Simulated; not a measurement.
# HfO2: random displacements, part 2 of 2

Aim: for HfO2, compute energies and forces of randomly disturbed cells.

DFT PBE, scalar-relativistic, plane waves, PAW. Earlier steps stand in the parts before.

## Step 9: Point rms move = 0.125 Å

input.yaml

```yaml
crystal:
  lattice:
    - [5.0799076952, -0.1968874268, -0.1776158755]
    - [0.1968874268, -4.9827575411, -0.1807729391]
    - [0.1776158755, -0.1807729391, -5.5823555907]
  atoms:
    - { symbol: Hf, position: [-0.0095176945, 0.4863559157, 0.4947264325] }
    - { symbol: Hf, position: [0.5213388343, -0.007149383, 0.4989676028] }
    - { symbol: Hf, position: [0.5059471003, 0.5269661257, 0.0143772056] }
    - { symbol: Hf, position: [-0.0015806843, -0.0115130855, 0.0119786479] }
    - { symbol: O, position: [0.2372635506, 0.2450095934, 0.2269469307] }
    - { symbol: O, position: [0.758409243, 0.7302415726, 0.2497080582] }
    - { symbol: O, position: [0.7615028231, 0.2596655207, 0.7528679308] }
    - { symbol: O, position: [0.2363957062, 0.7559746119, 0.7588744854] }
    - { symbol: O, position: [0.7467096104, 0.7635654, 0.7594019914] }
    - { symbol: O, position: [0.2549622499, 0.2510076294, 0.737497146] }
    - { symbol: O, position: [0.2779781752, 0.763759583, 0.23828635] }
    - { symbol: O, position: [0.7105910859, 0.2361165162, 0.2563672188] }
basis:
  ecutwfc: 420
kpoints:
  mp_grid: { grid: [6, 6, 6] }
hamiltonian:
  xc: pbe
scf:
  occupations: { method: gaussian, width: 0.05 }
output:
  forces: true
  stress: true
  eigenvalues: true
  write_density: true
  write_potential: true
  elf: true
  volumetric_format: npy
```

The run is started by

```sh
dft run input.yaml --threads 2 --pin off --max-ram 5120MiB --backend cpu --events-out ev --progress --plain --runs-dir out
```

What it wrote (excerpt; [...] marks lines left out):

```text
Warning: RAYON_NUM_THREADS=2 ignored (pool sized by the plan → 2); use --threads N
[...]
Pseudopotentials: kind: paw
Pseudopotential: Hf, paw, valence charge 26, recommended cutoff 420 eV (normal), Hf.paw
Pseudopotential: O, paw, valence charge 6, recommended cutoff 420 eV (normal), O.paw
Functional definition: PBE
[...]
Crystal: 12 atoms, lattice volume = 140.773 Å³
Basis set: ecut = 420 eV, 2757 PW (Γ), exchange–correlation on 72×72×80 points (8 copies of the dense FFT grid, shifted against one another)
Bands: 92, of which v1, the nominal top of the filled ones, is band 76 counted from 1 (75 counted from 0)
Symmetry: 1 space group operations
Space group: P1 (ITA 1), of the structure as read, at distance tolerance 5.2e-5 Å
k-points: 112 of 216 (time reversal used)
[...]
SCF converged after 8 iterations
Free energy (F): -67442.977392 eV
[...]
E sigma→0 (E₀):  -67442.977392 eV
Fermi energy:    16.370111 eV
[...]
--- Forces (eV/Å), atoms counted from 1 ---
  atom   1  Hf     1.64940492     1.50402225    -1.81329653
  atom   2  Hf    -2.55118976    -0.71639009    -1.96966075
  atom   3  Hf    -0.71604267     1.36520434     1.57685176
  atom   4  Hf     1.30682604    -1.40262671     1.83865559
  atom   5  O     -1.58510746    -1.06025175    -0.40507016
  atom   6  O      0.79114244    -0.06860220     0.05689763
  atom   7  O     -0.07428634    -0.03281031     0.29549742
  atom   8  O      0.18270526     0.56121150    -0.16262536
[...]
--- Stress (GPa, compression-positive) ---
        3.106108       2.966507       1.916770
        2.966507       9.836170      -2.909205
        1.916770      -2.909205     -35.237449
  P = ⅓ Tr σ = -7.4317 GPa (-74.317 kbar)
--- Band table (eV; the first three rows and the last of 112) ---
[...]
```

Wall time 2.2 min (2 threads of Arm Neoverse V2, shared host); peak memory 1.1 GiB.

Density in a lattice plane of the grid's cell (edges 5.09 and 5.59 Å, at 0.236 of the third edge), which holds O.

Ten even steps from ' ' (0.07 e/Å³) to '@' (7.39 e/Å³):
```
                                            
                                            
        ..::::..              ..----::..    
      ..==****==..          ..==####++::..  
      ::**@@@@##--..        ::++%%@@##--..  
      ::==##%%**::..        ..--****++::..  
      ..::----::..            ..::::::..    
          ....                              
                                            
                                            
                                            
                              ..            
        ......            ..::----::..      
      ::==++==::..        ::++####++::      
    ..--##@@%%++::        ::**@@@@##--..    
    ..--**@@%%++::        ..--**##++::      
      ..--====::..          ..::::::..      
        ......                              
                                            
                                            
```
Columns run along the first of these edges and rows up along the second, over one cell in 22 and 20 even steps from the bottom left corner. Atoms in the plane (fractional): O at (0.24, 0.23), O at (0.76, 0.75), O at (0.25, 0.74), O at (0.71, 0.26).

ELF in the same plane.

Ten even steps from ' ' (0.02) to '@' (0.82):
```
      ....::::....        ..::--====--..    
    ::++**####**++::    ..--**%%%%%%%%++::  
  ..++%%@@@@@@@@%%++..  ::**@@@@@@@@@@@@**::
  ::##@@@@%%%%@@@@##--  ::##@@@@####%%@@%%--
  ::##@@%%====%%@@%%==  ::##@@@@++--##@@%%==
  ::##@@@@**++%%@@%%==  ..**@@@@%%##%%@@%%==
  ..++%%@@@@@@@@@@##--  ..==##@@@@@@@@@@##--
    ::++%%%%@@%%##==..    ..==**##%%##**--..
      ::--==++==--..        ..::------::..  
          ......                            
      ..::::::..          ..::--==--::..    
  ..--++******==::      ::++##%%%%%%**--..  
  --**%%@@@@@@%%**::  ..++%%@@@@@@@@@@##--  
..++%%@@@@%%@@@@%%==..::##@@@@****%%@@%%==..
..++@@@@##==++@@@@**....**@@%%==--##@@%%==..
..++@@@@##++**@@@@**....++@@@@%%##@@@@%%==..
  ==%%@@@@@@@@@@@@**::  --##@@@@@@@@@@**::  
  ..++##@@@@@@@@##==..  ..--**##%%##**--..  
    ..--==++++==--..        ..::--::..      
                                            
```
Columns run along the first of these edges and rows up along the second, over one cell in 22 and 20 even steps from the bottom left corner. Atoms in the plane (fractional): O at (0.24, 0.23), O at (0.76, 0.75), O at (0.25, 0.74), O at (0.71, 0.26).

Both are smooth fields of the valence electrons: close to the nuclei they are not physical.

Maxima of ELF outside the ion cores: 0.85 in the shell around O, 0.6 Å from O.

## Step 10: Point rms move = 0.168 Å

input.yaml

```yaml
crystal:
  lattice:
    - [4.9320234499, -0.0487165004, 0.3751632076]
    - [0.0487165004, -5.0433531239, 0.0764076839]
    - [-0.3751632076, 0.0764076839, -5.6747363138]
  atoms:
    - { symbol: Hf, position: [0.0005348388, 0.5096392994, 0.5172174218] }
    - { symbol: Hf, position: [0.5007217282, -0.0177218305, 0.4670133403] }
    - { symbol: Hf, position: [0.4528959225, 0.5189499331, -0.0082291699] }
    - { symbol: Hf, position: [-0.0114358997, -0.0024992332, 0.0234548588] }
    - { symbol: O, position: [0.2717336524, 0.2396795454, 0.2418771837] }
    - { symbol: O, position: [0.7446895163, 0.7528905959, 0.269325418] }
    - { symbol: O, position: [0.7207812315, 0.2160531439, 0.7367298929] }
    - { symbol: O, position: [0.2377557262, 0.7582741012, 0.7420812481] }
    - { symbol: O, position: [0.7637993935, 0.7613572237, 0.7279652714] }
    - { symbol: O, position: [0.2632196879, 0.2472512755, 0.7539287392] }
    - { symbol: O, position: [0.276540529, 0.7681386669, 0.2417636707] }
    - { symbol: O, position: [0.7787636736, 0.2479872787, 0.286872125] }
basis:
  ecutwfc: 420
kpoints:
  mp_grid: { grid: [6, 6, 6] }
hamiltonian:
  xc: pbe
scf:
  occupations: { method: gaussian, width: 0.05 }
output:
  forces: true
  stress: true
  eigenvalues: true
```

The run is started by

```sh
dft run input.yaml --threads 2 --pin off --max-ram 5120MiB --backend cpu --events-out ev --progress --plain --runs-dir out
```

What it wrote (excerpt; [...] marks lines left out):

```text
[...]
SCF converged after 9 iterations
Free energy (F): -67440.562595 eV
[...]
E sigma→0 (E₀):  -67440.562595 eV
Fermi energy:    16.451159 eV
[...]
--- Forces (eV/Å), atoms counted from 1 ---
  atom   1  Hf    -1.74694879     1.73216394    -1.02186027
  atom   2  Hf     3.44609775    -3.25684410    -3.50583913
  atom   3  Hf     1.79424640     2.09917006     0.60513661
  atom   4  Hf    -1.87526845    -1.92532057     1.36829007
  atom   5  O     -0.56983040    -2.17334432     1.13604563
  atom   6  O      1.81115213     0.11063255     1.98771153
  atom   7  O      2.24250730    -2.56206219    -1.95695537
  atom   8  O      1.86823345    -0.41040216    -1.14521824
[...]
--- Stress (GPa, compression-positive) ---
       21.571608      -1.164026      -9.010446
       -1.164026      13.367982       5.665561
       -9.010446       5.665561     -28.870861
  P = ⅓ Tr σ = 2.0229 GPa (20.229 kbar)
--- Band table (eV; the first three rows and the last of 112) ---
[...]
```

It took 94 s on 2 threads of Arm Neoverse V2, shared host; peak memory 1.1 GiB.

## Step 11: Point rms move = 0.439 Å

input.yaml

```yaml
crystal:
  lattice:
    - [5.115, 0.0, 0.0]
    - [0.0, -5.115, 0.0]
    - [0.0, 0.0, -5.115]
  atoms:
    - { symbol: Hf, position: [-0.0751006955, 0.4640158913, 0.4796959407] }
    - { symbol: Hf, position: [0.5786551093, 0.0613842364, 0.4898541154] }
    - { symbol: Hf, position: [0.5502588317, 0.445301758, -0.0140470934] }
    - { symbol: Hf, position: [0.0448693705, -0.0454692504, 0.0165170382] }
    - { symbol: O, position: [0.1715943289, 0.2708099041, 0.293431436] }
    - { symbol: O, position: [0.6467205299, 0.7619233849, 0.2950073924] }
    - { symbol: O, position: [0.740910769, 0.2737396787, 0.7159287752] }
    - { symbol: O, position: [0.2696948733, 0.7366592942, 0.7803272746] }
    - { symbol: O, position: [0.7773269552, 0.6753562242, 0.8014001681] }
    - { symbol: O, position: [0.2635917677, 0.2547857942, 0.7939339883] }
    - { symbol: O, position: [0.2462953634, 0.7399219133, 0.16987241] }
    - { symbol: O, position: [0.7851827964, 0.3615711711, 0.1780785546] }
basis:
  ecutwfc: 420
kpoints:
  mp_grid: { grid: [6, 6, 6] }
hamiltonian:
  xc: pbe
scf:
  occupations: { method: gaussian, width: 0.05 }
output:
  forces: true
  stress: true
  eigenvalues: true
```

The run is started by

```sh
dft run input.yaml --threads 2 --pin off --max-ram 5120MiB --backend cpu --events-out ev --progress --plain --runs-dir out
```

What it wrote (excerpt; [...] marks lines left out):

```text
[...]
SCF converged after 10 iterations
Free energy (F): -67427.208735 eV
[...]
E sigma→0 (E₀):  -67427.208735 eV
Fermi energy:    17.237808 eV
[...]
--- Forces (eV/Å), atoms counted from 1 ---
  atom   1  Hf    10.25060048   -11.85471770    -5.00126631
  atom   2  Hf   -11.86683623     6.35524729     0.88227275
  atom   3  Hf   -20.43608911   -10.29912912     8.40845759
  atom   4  Hf    -2.31900659    -3.54192152     4.62350907
  atom   5  O      6.18004710     4.07282589     0.54518782
  atom   6  O      4.38768423     0.21524991     0.33610360
  atom   7  O      2.80997417     5.09025550    -3.09990466
  atom   8  O      0.89337601    -1.51162449     5.88232985
[...]
--- Stress (GPa, compression-positive) ---
       55.559566       5.038303     -24.341604
        5.038302      46.954057       4.955884
      -24.341604       4.955884      71.130815
  P = ⅓ Tr σ = 57.8815 GPa (578.815 kbar)
--- Band table (eV; the first three rows and the last of 112) ---
[...]
```

It took 100 s on 2 threads of Arm Neoverse V2, shared host; peak memory 1.1 GiB.

## Step 12: Results of the scan

Collected from the runs (energy zero: the undisturbed cell):

```csv
rms move (Å),ΔE (meV/atom),largest force (eV/Å),shortest distance (Å),pressure (GPa),gap on the mesh (eV)
0.000,0.0,0.00,2.21,-2.5,3.72
0.063,57.9,2.54,2.04,16.0,3.49
0.097,62.6,2.77,2.06,0.4,3.27
0.125,221.1,3.30,2.00,-7.4,2.03
0.143,270.0,8.16,1.83,27.9,2.69
0.168,422.4,5.95,1.90,2.0,1.50
0.228,464.5,12.07,1.76,26.7,2.62
0.357,1176.4,17.90,1.66,28.1,1.47
0.439,1535.2,24.38,1.61,57.9,0.35
```

## Step 13: Results

The summary covers parts 1 to 2.

| quantity | value |
| --- | --- |
| costliest cell | 1535.2 meV/atom at an rms move of 0.439 Å |

In words: The cost runs from 57.9 to 1535.2 meV/atom. Energy over the square of the rms move lies between 6.7 and 15.0 eV/Å² per atom; a harmonic solid under isotropic random moves would keep it roughly constant, while strain and close contacts change it. The gap on the mesh stays between 0.35 and 3.72 eV. Spin-orbit coupling is left out, which matters for the bands of Hf. Where forces pass 15 eV/Å atoms stand far too close, the PAW spheres overlap strongly and those numbers are rough.
